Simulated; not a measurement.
# C2H7AlOSi: one molecule under many settings, part 2 of 2

Gaussian basis; the settings change from run to run. Earlier steps stand in the parts before.

## 7. B97/x2c-TZVPPall

in.yaml reads:

```yaml
crystal:
  periodic: [false, false, false]
  atoms:
    - {symbol: C, position_ang: [-2.587587, -0.784570, 0.155528]}
    - {symbol: Al, position_ang: [-0.760037, -0.258511, 0.489196]}
    - {symbol: O, position_ang: [0.695583, -0.864108, 1.142338]}
    - {symbol: C, position_ang: [0.934906, 0.550386, 0.672479]}
    - {symbol: Si, position_ang: [2.137412, 0.668100, -0.736377]}
    - {symbol: H, position_ang: [-2.613569, -1.626079, -0.541878]}
    - {symbol: H, position_ang: [-3.176528, 0.030484, -0.268255]}
    - {symbol: H, position_ang: [-3.063951, -1.108874, 1.084317]}
    - {symbol: H, position_ang: [1.132643, 1.226247, 1.508257]}
    - {symbol: H, position_ang: [1.654511, -0.181572, -1.865103]}
    - {symbol: H, position_ang: [2.208095, 2.078273, -1.214408]}
    - {symbol: H, position_ang: [3.515422, 0.215024, -0.392193]}
basis:
  gaussian: {orbitals: x2c-TZVPPall}
hamiltonian: {xc: {name: B97}}
output: {forces: true}
```

Run with:

```bash
> dft run in.yaml --threads 4 --pin off --events-out ev --progress --plain --max-ram 10444MiB
```

Output, shortened:

```text
Functional definition: B97
  name "B97"
  cite "Becke, J. Chem. Phys. 107, 8554 (1997) doi:10.1063/1.475007"
[...]
      + integral(e_c_pw_opposite_spin*poly(b97_u_opposite, cos0, cos1, cos2))
1512 factors; their error is unknown
[...]
mean field -18738.79101693 eV, -688.6378682633 hartree, gradient 2.7e-5 eV, S^2 0.000000; 0 other end points of the search recorded, 0 dependent functions left out
[...]
reference -18738.79105074 eV, -688.6378695060 hartree; 27, 27 occupied and 248, 248 virtual orbitals, 1512 factors
Total energy: -18738.79105074 eV, -688.6378695060 hartree
Relativity: scalar
Atom 0 at    -2.587587    -0.784570     0.155528 Å, force    -0.087227    -0.020383    -0.017845 eV/Å
Atom 1 at    -0.760037    -0.258511     0.489196 Å, force    -0.128311     0.037581    -0.032896 eV/Å
Atom 2 at     0.695583    -0.864108     1.142338 Å, force     0.073767    -0.339738     0.172921 eV/Å
Atom 3 at     0.934906     0.550386     0.672479 Å, force     0.074034     0.298539    -0.012777 eV/Å
Atom 4 at     2.137412     0.668100    -0.736377 Å, force     0.118916     0.033912    -0.128701 eV/Å
Atom 5 at    -2.613569    -1.626079    -0.541878 Å, force    -0.014540    -0.022679    -0.017320 eV/Å
Atom 6 at    -3.176528     0.030484    -0.268255 Å, force    -0.024644     0.009305    -0.009341 eV/Å
Atom 7 at    -3.063951    -1.108874     1.084317 Å, force    -0.024324    -0.010921     0.018888 eV/Å
Atom 8 at     1.132643     1.226247     1.508257 Å, force     0.006833     0.012923     0.019459 eV/Å
Atom 9 at     1.654511    -0.181572    -1.865103 Å, force     0.017205     0.016566     0.015340 eV/Å
Atom 10 at     2.208095     2.078273    -1.214408 Å, force     0.006710    -0.024158     0.004737 eV/Å
Atom 11 at     3.515422     0.215024    -0.392193 Å, force    -0.018417     0.009053    -0.012465 eV/Å
Dipole moment:    -0.799109     0.095205    -0.057203 e Å
```

Wall time 9.5 s (4 threads of Arm Neoverse V1, shared host); peak memory 0.89 GiB.

Largest force 0.388 eV/Å, dipole 3.88 D.

## 8. r2SCANh/def2-SVPD

Set apart from the defaults: unrestricted orbitals, a point charge of 0.50 e beside it.

Changes to in.yaml since step 7:

```diff
@@ -16,4 +16,5 @@
 basis:
-  gaussian: {orbitals: x2c-TZVPPall}
-hamiltonian: {xc: {name: B97}}
+  gaussian: {orbitals: def2-SVPD, point_charges: [{charge: 0.50, position_ang: [7.850, 0.061, 0.213]}]}
+magnetization: {spin_polarized: true, initial_magnetization: 0}
+hamiltonian: {xc: {name: r2SCANh}}
 output: {forces: true}
```

Launched as before.

Output, shortened:

```text
Functional definition: r2SCANh
  name "r2SCANh"
  cite "Bursch, Neugebauer, Ehlert & Grimme, J. Chem. Phys. 156, 134105 (2022) doi:10.1063/5.0086040"
  cite "Furness, Kaplan, Ning, Perdew & Sun, J. Phys. Chem. Lett. 11, 8208 (2020) doi:10.1021/acs.jpclett.0c02405"
  cite "Furness, Kaplan, Ning, Perdew & Sun, J. Phys. Chem. Lett. 11, 9248 (2020) doi:10.1021/acs.jpclett.0c03077"
  parent r2scan
[...]
1428 factors; their error is unknown
[...]
mean field -18697.61274630 eV, -687.1245947294 hartree, gradient 4.2e-5 eV, S^2 0.000000; 0 other end points of the search recorded, 0 dependent functions left out
[...]
reference -18697.61276608 eV, -687.1245954564 hartree; 27, 27 occupied and 140, 140 virtual orbitals, 1428 factors
Total energy: -18697.61276608 eV, -687.1245954564 hartree
Atom 0 at    -2.587587    -0.784570     0.155528 Å, force     0.318406     0.123090     0.047052 eV/Å
[...]
Atom 2 at     0.695583    -0.864108     1.142338 Å, force     0.540067    -0.235191     0.225689 eV/Å
Atom 3 at     0.934906     0.550386     0.672479 Å, force     0.079932    -0.029225    -0.075646 eV/Å
Atom 4 at     2.137412     0.668100    -0.736377 Å, force    -0.164449     0.044766    -0.101987 eV/Å
Atom 5 at    -2.613569    -1.626079    -0.541878 Å, force    -0.036739    -0.167328    -0.129959 eV/Å
Atom 6 at    -3.176528     0.030484    -0.268255 Å, force    -0.141888     0.137533    -0.084572 eV/Å
Atom 7 at    -3.063951    -1.108874     1.084317 Å, force    -0.113237    -0.072910     0.166369 eV/Å
Atom 8 at     1.132643     1.226247     1.508257 Å, force     0.044573     0.158473     0.213979 eV/Å
Atom 9 at     1.654511    -0.181572    -1.865103 Å, force     0.040299    -0.047563    -0.045242 eV/Å
Atom 10 at     2.208095     2.078273    -1.214408 Å, force     0.058477     0.059978    -0.017978 eV/Å
Atom 11 at     3.515422     0.215024    -0.392193 Å, force     0.176230    -0.043716     0.030136 eV/Å
Dipole moment:    -0.967931     0.108505    -0.075076 e Å
```

Wall time 9 s (4 threads of Arm Neoverse V1, shared host).

Largest force 0.804 eV/Å, dipole 4.69 D, ⟨S²⟩ 0.000.

## 9. B97/def2-TZVPP

Set apart from the defaults: multiplicity 3, a grid of angular degree 47, the search for lower states set to light.

Changes to in.yaml since step 8:

```diff
@@ -16,5 +16,5 @@
 basis:
-  gaussian: {orbitals: def2-SVPD, point_charges: [{charge: 0.50, position_ang: [7.850, 0.061, 0.213]}]}
-magnetization: {spin_polarized: true, initial_magnetization: 0}
-hamiltonian: {xc: {name: r2SCANh}}
-output: {forces: true}
+  gaussian: {orbitals: def2-TZVPP, final_grid: {core_spheres: 20, valence_spheres: 16, degree: 47}}
+magnetization: {spin_polarized: true, initial_magnetization: 2}
+hamiltonian: {xc: {name: B97}}
+scf: {lower_state_search: light}
```

The command is unchanged.

Output, shortened:

```text
Functional definition: B97
  name "B97"
  cite "Becke, J. Chem. Phys. 107, 8554 (1997) doi:10.1063/1.475007"
[...]
      + integral(e_c_pw_opposite_spin*poly(b97_u_opposite, cos0, cos1, cos2))
1503 factors; their error is unknown
[...]
mean field -18704.38588293 eV, -687.3735029097 hartree, gradient 1.5e-5 eV, S^2 2.005807; 5 other end points of the search recorded, 0 dependent functions left out
reference -18704.38592555 eV, -687.3735044757 hartree; 28, 26 occupied and 247, 249 virtual orbitals, 1503 factors
Total energy: -18704.38592555 eV, -687.3735044757 hartree
```

Run time: 24 s. Hardware: 4 threads of Arm Neoverse V1, shared host; peak memory 1.1 GiB.

⟨S²⟩ 2.006.

## 10. HSE06/x2c-TZVPPall

Set apart from the defaults: charge +1, multiplicity 2, restricted open-shell orbitals, a grid of angular degree 11.

Changes to in.yaml since step 9:

```diff
@@ -16,5 +16,6 @@
 basis:
-  gaussian: {orbitals: def2-TZVPP, final_grid: {core_spheres: 20, valence_spheres: 16, degree: 47}}
-magnetization: {spin_polarized: true, initial_magnetization: 2}
-hamiltonian: {xc: {name: B97}}
-scf: {lower_state_search: light}
+  gaussian: {orbitals: x2c-TZVPPall, final_grid: {core_spheres: 5, valence_spheres: 4, degree: 11}}
+total_charge: 1
+magnetization: {spin_polarized: false, initial_magnetization: 1}
+hamiltonian: {xc: {name: HSE06}}
+output: {forces: true}
```

Same command.

Output, shortened:

```text
Functional definition: HSE06
  name "HSE06"
  cite "Heyd, Scuseria & Ernzerhof, J. Chem. Phys. 118, 8207 (2003) doi:10.1063/1.1564060"
  cite "Krukau, Vydrov, Izmaylov & Scuseria, J. Chem. Phys. 125, 224106 (2006) doi:10.1063/1.2404663"
  cite "Heyd & Scuseria, J. Chem. Phys. 120, 7274 (2004) doi:10.1063/1.1668634"
  cite "Ernzerhof & Perdew, J. Chem. Phys. 109, 3313 (1998) doi:10.1063/1.476928"
  cite "Perdew, Burke & Ernzerhof, Phys. Rev. Lett. 77, 3865 (1996) doi:10.1103/PhysRevLett.77.3865"
  parent pbe
[...]
  # The whole range is PBE's own exchange, as in plane waves. The composition of these papers is wPBEh.
[...]
1512 factors; their error is unknown
135 factors; integrals over basis functions are off by at most 7.0e-7 eV
[...]
Atom 2 at     0.695583    -0.864108     1.142338 Å, force     0.365508     2.955803    -0.644108 eV/Å
Atom 3 at     0.934906     0.550386     0.672479 Å, force     2.313379    -1.894489     2.135512 eV/Å
Atom 4 at     2.137412     0.668100    -0.736377 Å, force     0.641203     0.470968    -2.099808 eV/Å
Atom 5 at    -2.613569    -1.626079    -0.541878 Å, force     0.145569    -0.006977    -0.006972 eV/Å
Atom 6 at    -3.176528     0.030484    -0.268255 Å, force    -0.012888     0.020187    -0.032769 eV/Å
Atom 7 at    -3.063951    -1.108874     1.084317 Å, force     0.139261     0.032103     0.092514 eV/Å
Atom 8 at     1.132643     1.226247     1.508257 Å, force    -0.299641    -0.023019     0.153772 eV/Å
Atom 9 at     1.654511    -0.181572    -1.865103 Å, force    -0.112777    -0.001490     0.239188 eV/Å
Atom 10 at     2.208095     2.078273    -1.214408 Å, force    -0.181698    -0.123509     0.248261 eV/Å
Atom 11 at     3.515422     0.215024    -0.392193 Å, force    -0.286675    -0.104673     0.496241 eV/Å
Dipole moment:    -0.602737     0.266172     0.050464 e Å
```

Wall time 19 s (4 threads of Arm Neoverse V1, shared host); peak memory 1.3 GiB.

Largest force 3.674 eV/Å.

## 11. The runs in one table

```csv
level,charge,multiplicity,geometry,functions,energy (eV),time
r2SCAN50/pcseg-2,0,1,relaxed,256,-18705.951,3.8 s
PBE/cc-pVTZ-DK,0,1,relaxed,256,-18728.967,15 s
PBE0-DH/cc-pVTZ-DK,0,1,relaxed,256,-18729.362,8.5 s
B3LYP5/def2-TZVPD,0,1,shaken,263,-18707.086,6.5 s
revPBE0/cc-pVTZ-DK,-1,2,shaken,256,-18737.112,41 s
B97/x2c-TZVPPall,0,1,relaxed,275,-18738.791,9.5 s
r2SCANh/def2-SVPD,0,1,"relaxed, point charge",167,-18697.613,9 s
B97/def2-TZVPP,0,3,relaxed,275,-18704.386,24 s
HSE06/x2c-TZVPPall,1,2,relaxed,275,-18721.835,19 s
```

## 12. Summary of results

This closing draws on all 2 parts.

```
                                         quantity                     value
                                             runs                         9
                                         quickest   r2SCAN50/pcseg-2, 3.8 s
                                          slowest  revPBE0/cc-pVTZ-DK, 41 s
spread of total energies, same state and geometry                   32.8 eV
                  dipole, same state and geometry            3.88 to 4.12 D
```

**Reading.** revPBE0/cc-pVTZ-DK took 11 times as long as r2SCAN50/pcseg-2. The jobs differ in tasks and options as well as level. Total energies at one charge and spin differ by 33 eV between levels, so only differences within one level mean anything. Some of these runs are scalar-relativistic and others not, which shifts the totals of all-electron atoms past neon by several eV an atom and more; core potentials, where a basis has them, take the core out of the total altogether. At the PBE0-D4/def2-TZVP geometry and in the same state, the sound runs without point charges leave forces up to 0.86 eV/Å (r2SCAN50/pcseg-2), against 2.3 eV/Å where the atoms were moved.
